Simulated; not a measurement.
# C₂H₅AlS: a spread of methods and bases, part 2 of 2

Gaussian basis; the settings change from run to run.

**9. RPBE/pcseg-2**

This run has charge -1, multiplicity 2, coordinates scaled by 1.05, density fitting with def2-universal-jkfit, D3(BJ) with three-body dispersion.

File in.yaml:

```yaml
crystal:
  periodic: [false, false, false]
  atoms:
    - {symbol: C, position_ang: [-0.381179, 1.604959, -1.001393]}
    - {symbol: Al, position_ang: [0.031512, -0.209713, -0.187197]}
    - {symbol: C, position_ang: [0.391648, -1.489364, 1.320259]}
    - {symbol: S, position_ang: [0.456893, -2.374588, -0.480572]}
    - {symbol: H, position_ang: [-0.688018, 1.507764, -2.101390]}
    - {symbol: H, position_ang: [-1.227003, 2.128840, -0.430056]}
    - {symbol: H, position_ang: [0.544092, 2.282865, -0.947591]}
    - {symbol: H, position_ang: [1.402810, -1.561182, 1.846046]}
    - {symbol: H, position_ang: [-0.437937, -1.938195, 1.964044]}
basis:
  gaussian: {orbitals: pcseg-2, fitting: {mean_field: def2-universal-jkfit}}
total_charge: -1
magnetization: {spin_polarized: true, initial_magnetization: 1}
hamiltonian: {xc: {name: RPBE}, dispersion: d3bjatm}
output: {forces: true}
```

Command:

```sh
dft run in.yaml --threads 2 --pin off --events-out ev --progress --plain --max-ram 4352MiB
```

The program printed:

```text
Functional definition: RPBE
  name "RPBE"
  cite "Hammer, Hansen & Nørskov, Phys. Rev. B 59, 7413 (1999) doi:10.1103/PhysRevB.59.7413"
  cite "Perdew, Burke & Ernzerhof, Phys. Rev. Lett. 77, 3865 (1996) doi:10.1103/PhysRevLett.77.3865"
  parameter kappa = 0.804
  parameter beta = 0.06672455060314922
  exchange = rpbe_x(kappa = kappa, mu = beta*pi^2/3)
  correlation = pbe_c(beta = beta)
496 factors; integrals over basis functions are off by at most 1.1e0 eV
mean field evaluation 1: about -19576.9778 eV, gradient 4.6e1 eV
mean field evaluation 2: about -19542.4489 eV, gradient 8.0e1 eV
mean field evaluation 4: about -19586.7339 eV, gradient 1.4e1 eV
mean field evaluation 8: about -19587.9964 eV, gradient 4.1e-1 eV
mean field evaluation 16: about -19587.9995 eV, gradient 2.2e-2 eV
mean field evaluation 32: about -19587.9995 eV, gradient 8.2e-6 eV
mean field -19587.99952300 eV, -719.8457052473 hartree, gradient 2.7e-6 eV, S^2 0.753817; 4 other end points of the search recorded, 0 dependent functions left out
the calculation of the forces begins
reference -19587.99957735 eV, -719.8457072446 hartree; 24, 23 occupied and 174, 175 virtual orbitals, 496 factors
Total energy: -19589.19388217 eV, -719.8895971371 hartree
Atom 0 at    -0.381179     1.604959    -1.001393 Å, force     0.161090     0.959245    -0.512808 eV/Å
Atom 1 at     0.031512    -0.209713    -0.187197 Å, force    -1.015983    -0.103699     0.501774 eV/Å
Atom 2 at     0.391648    -1.489364     1.320259 Å, force     0.328675    -0.380771     0.223556 eV/Å
Atom 3 at     0.456893    -2.374588    -0.480572 Å, force     0.248504     0.178346     0.760384 eV/Å
Atom 4 at    -0.688018     1.507764    -2.101390 Å, force     0.262642     0.110398     0.997633 eV/Å
Atom 5 at    -1.227003     2.128840    -0.430056 Å, force     0.824895    -0.653569    -0.505622 eV/Å
Atom 6 at     0.544092     2.282865    -0.947591 Å, force    -0.718215    -0.422608    -0.102840 eV/Å
Atom 7 at     1.402810    -1.561182     1.846046 Å, force    -0.939595    -0.105804    -0.582683 eV/Å
Atom 8 at    -0.437937    -1.938195     1.964044 Å, force     0.847986     0.418461    -0.779393 eV/Å
Dipole moment:     0.199470    -0.059610     0.009214 e Å
```

Run time: 11 s. Hardware: 2 threads of Arm Neoverse V2, shared host; peak memory 0.3 GiB.

Largest force 1.225 eV/Å, ⟨S²⟩ 0.754.

**10. MP2/cc-pVTZ**

File in.yaml:

```yaml
crystal:
  periodic: [false, false, false]
  atoms:
    - {symbol: C, position_ang: [-0.363028, 1.528533, -0.953707]}
    - {symbol: Al, position_ang: [0.030011, -0.199727, -0.178283]}
    - {symbol: C, position_ang: [0.372998, -1.418441, 1.257389]}
    - {symbol: S, position_ang: [0.435136, -2.261513, -0.457688]}
    - {symbol: H, position_ang: [-0.655255, 1.435966, -2.001323]}
    - {symbol: H, position_ang: [-1.168574, 2.027466, -0.409577]}
    - {symbol: H, position_ang: [0.518183, 2.174157, -0.902467]}
    - {symbol: H, position_ang: [1.336010, -1.486840, 1.758139]}
    - {symbol: H, position_ang: [-0.417083, -1.845900, 1.870518]}
basis:
  gaussian: {orbitals: cc-pVTZ}
hamiltonian: {xc: {name: HF}}
correlation: {method: mp2}
output: {forces: true}
```

Launched as before.

The program printed:

```text
Functional definition: HF
  name "HF"
  cite "Fock, Z. Phys. 61, 126 (1930) doi:10.1007/BF01340294"
  parent pbe
  exchange = exact_x
  correlation = 0
1130 factors; integrals over basis functions are off by at most 1.2e-3 eV
mean field evaluation 1: about -19539.1702 eV, gradient 3.1e1 eV
mean field evaluation 2: about -19539.3770 eV, gradient 3.1e1 eV
mean field evaluation 4: about -19541.9775 eV, gradient 3.0e0 eV
mean field evaluation 8: about -19542.0234 eV, gradient 2.3e-1 eV
mean field -19542.02374939 eV, -718.1561267308 hartree, gradient 2.7e-6 eV, S^2 0.000000; 0 other end points of the search recorded, 0 dependent functions left out
12 core orbitals not correlated: weight in the atoms' cores, before any rotation towards them, 1.000 or more for the frozen orbitals, at most 0.000 for the correlated occupied ones
reference -19542.02374939 eV, -718.1561267308 hartree; 11, 11 occupied and 175, 175 virtual orbitals, 1130 factors
second order -16.16664813 eV of doubles, -0.00000000 eV of singles
the calculation of the forces begins
mean field evaluation 16: about -19541.7586 eV, gradient 1.4e0 eV
Total energy: -19558.19039752 eV, -718.7502400913 hartree
Atom 0 at    -0.363028     1.528533    -0.953707 Å, force    -0.051254     0.221041    -0.108578 eV/Å
Atom 1 at     0.030011    -0.199727    -0.178283 Å, force    -0.062024     0.285594    -0.039384 eV/Å
Atom 2 at     0.372998    -1.418441     1.257389 Å, force     0.041867    -0.068682     0.423254 eV/Å
Atom 3 at     0.435136    -2.261513    -0.457688 Å, force     0.065662    -0.381766    -0.190221 eV/Å
Atom 4 at    -0.655255     1.435966    -2.001323 Å, force     0.027765     0.031444     0.106811 eV/Å
Atom 5 at    -1.168574     2.027466    -0.409577 Å, force     0.085008    -0.045634    -0.065341 eV/Å
Atom 6 at     0.518183     2.174157    -0.902467 Å, force    -0.096522    -0.059354    -0.009330 eV/Å
Atom 7 at     1.336010    -1.486840     1.758139 Å, force    -0.082308    -0.007391    -0.054131 eV/Å
Atom 8 at    -0.417083    -1.845900     1.870518 Å, force     0.071806     0.024747    -0.063080 eV/Å
Dipole moment:    -0.135205     0.670319     0.033104 e Å
```

Run time: 5.5 s. Hardware: 2 threads of Arm Neoverse V2, shared host; peak memory 0.53 GiB.

Largest force 0.432 eV/Å, dipole 3.29 D.

**11. All runs side by side**

```
               level  charge  multiplicity               geometry  functions  energy (eV)     time
PBE-QIDH/aug-pcseg-2       0             1   shaken, point charge        307   -19575.225  2.5 min
       r2SCAN/STO-3G       0             1                relaxed         33   -19360.497   0.65 s
   SPW92/aug-cc-pVDZ       0             3                relaxed        145   -19497.489     19 s
  B2GP-PLYP/def2-SVP       1             2                relaxed         89   -19597.276    3.1 s
      B97M-V/pcseg-2       0             1                 shaken        198   -19582.805     10 s
    PBEsol/6-31++G**      -1             2  relaxed, point charge        114   -19577.299    4.4 s
 B97M-V/x2c-TZVPPall       0             1                 shaken        216   -19625.265     54 s
        RPBE/pcseg-2      -1             2                 scaled        198   -19589.194     11 s
         MP2/cc-pVTZ       0             1                relaxed        198   -19558.190    5.5 s
```

**12. Summary of results**

What follows sums up all 2 parts.

```
                                         quantity                          value
                                             runs                              9
                                         quickest          r2SCAN/STO-3G, 0.65 s
                                          slowest  PBE-QIDH/aug-pcseg-2, 2.5 min
spread of total energies, same state and geometry                       197.7 eV
                  dipole, same state and geometry                 2.60 to 3.29 D
```

PBE-QIDH/aug-pcseg-2 took 232 times as long as r2SCAN/STO-3G. The jobs differ in tasks and options as well as level. Total energies at one charge and spin differ by 198 eV between levels, so only differences within one level mean anything. At the PBE0-D4/def2-TZVP geometry and in the same state, runs without warnings or point charges leave forces up to 1.79 eV/Å (r2SCAN/STO-3G), against 14.7 eV/Å where the atoms were moved.
